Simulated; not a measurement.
Molecular dynamics of ZnCu3H6Cl2O6

The input (input.yaml):

```yaml
accuracy: low
crystal:
  lattice:
    - [3.41465, 1.971449, 4.674667]
    - [-3.41465, 1.971449, 4.674667]
    - [0.0, -3.942898, 4.674667]
  atoms:
    - { symbol: Zn, position: [0.00546937, 0.03226241, -0.00288269] }
    - { symbol: Cu, position: [-0.02073508, 0.49798682, 0.03110869] }
    - { symbol: Cu, position: [0.04153308, -0.04201207, 0.49040177] }
    - { symbol: Cu, position: [0.51558265, 0.01798895, -0.04092363] }
    - { symbol: H, position: [0.67600776, 0.18929008, 0.32989249] }
    - { symbol: H, position: [0.26941506, 0.62142311, 0.25461164] }
    - { symbol: H, position: [0.27023506, 0.35297699, 0.65704337] }
    - { symbol: H, position: [0.7106094, 0.73969215, 0.31308974] }
    - { symbol: H, position: [0.75515321, 0.33122889, 0.71499554] }
    - { symbol: H, position: [0.3017369, 0.72067945, 0.75527918] }
    - { symbol: Cl, position: [0.60109345, 0.67756025, 0.75692337] }
    - { symbol: Cl, position: [0.30430239, 0.2520698, 0.35553487] }
    - { symbol: O, position: [0.84447305, 0.22186528, 0.25533429] }
    - { symbol: O, position: [0.28392975, 0.7887942, 0.21392939] }
    - { symbol: O, position: [0.24609014, 0.26130261, 0.8505521] }
    - { symbol: O, position: [0.74174567, 0.7609757, 0.14332038] }
    - { symbol: O, position: [0.79462962, 0.14542629, 0.77184776] }
    - { symbol: O, position: [0.12027319, 0.74722622, 0.78522667] }
basis:
  ecutwfc: 420.0
kpoints:
  mp_grid: { grid: [2, 2, 2] }
hamiltonian:
  xc: pbe
scf:
  occupations: { method: fermi_dirac, width: 0.05 }
  lower_state_search: "off"
  max_iter: 99
md:
  timestep: 0.5
  n_steps: 180
  ensemble: nvt_langevin
  temperature: 1560.0
  initial_velocities: maxwell_boltzmann
  seed: 650054
  friction: 1.0
```

Command:

```bash
$ dft run input.yaml --threads 1 --pin off --max-ram 3072MiB --backend cpu --events-out ev --progress --plain --runs-dir out
```

It goes on from the last frame of an earlier run, with new velocities.

Output, in part (step lines):

```
md step     0: t =     0.00 fs  T =  1473.3 K  F+E_penalty+E_count = -28851.96104061 eV  E_kin = 3.427975 eV  (13 SCF iters)
md step     1: t =     0.50 fs  T =  1345.2 K  F+E_penalty+E_count = -28851.98595181 eV  E_kin = 3.129768 eV  (13 SCF iters)
md step     2: t =     1.00 fs  T =  2152.4 K  F+E_penalty+E_count = -28851.91093791 eV  E_kin = 5.008048 eV  (13 SCF iters)
md step     3: t =     1.50 fs  T =  2392.1 K  F+E_penalty+E_count = -28851.72725068 eV  E_kin = 5.565646 eV  (13 SCF iters)
md step     4: t =     2.00 fs  T =  1298.1 K  F+E_penalty+E_count = -28851.47796438 eV  E_kin = 3.020362 eV  (13 SCF iters)
md step     5: t =     2.50 fs  T =  1088.0 K  F+E_penalty+E_count = -28851.34105410 eV  E_kin = 2.531463 eV  (11 SCF iters)
md step     6: t =     3.00 fs  T =  1802.8 K  F+E_penalty+E_count = -28851.33739053 eV  E_kin = 4.194560 eV  (11 SCF iters)
md step     7: t =     3.50 fs  T =  1610.4 K  F+E_penalty+E_count = -28851.34058426 eV  E_kin = 3.746820 eV  (11 SCF iters)
[... lines left out ...]
md step   180: t =    90.00 fs  T =  1421.3 K  F+E_penalty+E_count = -28850.91588008 eV  E_kin = 3.306814 eV  (12 SCF iters)
```

The steps, from the saved trajectory:

```
time (fs)  T (K)  potential energy less start (eV)
      0.0   1473                             0.000
      3.0   1803                             0.624
      6.0   1452                             0.926
      9.0   1128                             0.561
     12.0   1754                             0.649
     15.0   1583                             0.997
     18.0   1458                             1.038
     21.0   1368                             0.465
     24.0   1301                             0.748
     27.0   2124                             0.798
     30.0   2077                             0.766
     33.0   1473                             0.774
     36.0   1525                             1.174
     39.0   1345                             1.190
     42.0   1235                             1.062
     45.0   1425                             0.666
     48.0   1568                             0.958
     51.0   1779                             0.858
     54.0   1565                             0.387
     57.0   1532                             0.806
     60.0   1331                             0.773
     63.0   1666                             1.002
     66.0   1746                             0.823
     69.0   1555                             0.725
     72.0   1514                             0.959
     75.0   1292                             1.008
     78.0   1232                             0.814
     81.0   1236                             1.471
     84.0   1602                             1.051
     87.0    927                             0.804
     90.0   1421                             1.045
```

The run went to its last step. A run of 0.09 ps of so small a system gives no equilibrium averages. The friction is so strong that the motion is overdamped, so the time scale means little. Limits of this set-up: coarse k mesh, odd electron count without spin, low accuracy level.

Mean squared displacements from the first frame to the last, about the centre of mass: Zn 0.00 Å², Cu 0.00 Å², H 0.21 Å², Cl 0.01 Å², O 0.04 Å².

Last frame:

```xyz
18
Lattice="3.4146 1.9714 4.6747 -3.4146 1.9714 4.6747 0.0000 -3.9429 4.6747" Properties=species:S:1:pos:R:3
Zn -0.101 0.090 0.185
Cu -1.749 0.833 2.365
Cu 0.381 -1.962 2.326
Cu 1.686 1.212 2.372
H 1.585 0.506 5.353
H -0.832 1.256 5.903
H -0.063 -1.334 6.338
H -0.148 1.476 8.217
H 1.415 -0.859 8.547
H -1.268 -1.422 8.145
Cl -0.192 -0.427 9.480
Cl 0.146 -0.236 4.320
O 1.889 1.118 6.073
O -1.875 1.375 5.991
O 0.133 -2.319 6.369
O -0.079 2.483 7.879
O 2.305 -1.171 8.122
O -2.128 -1.471 7.612
```

Time of the run: 21 min on 1 thread of AMD EPYC 7R43 64-Core Processor (Zen 3), with other jobs on the host, peak memory 0.69 GiB.
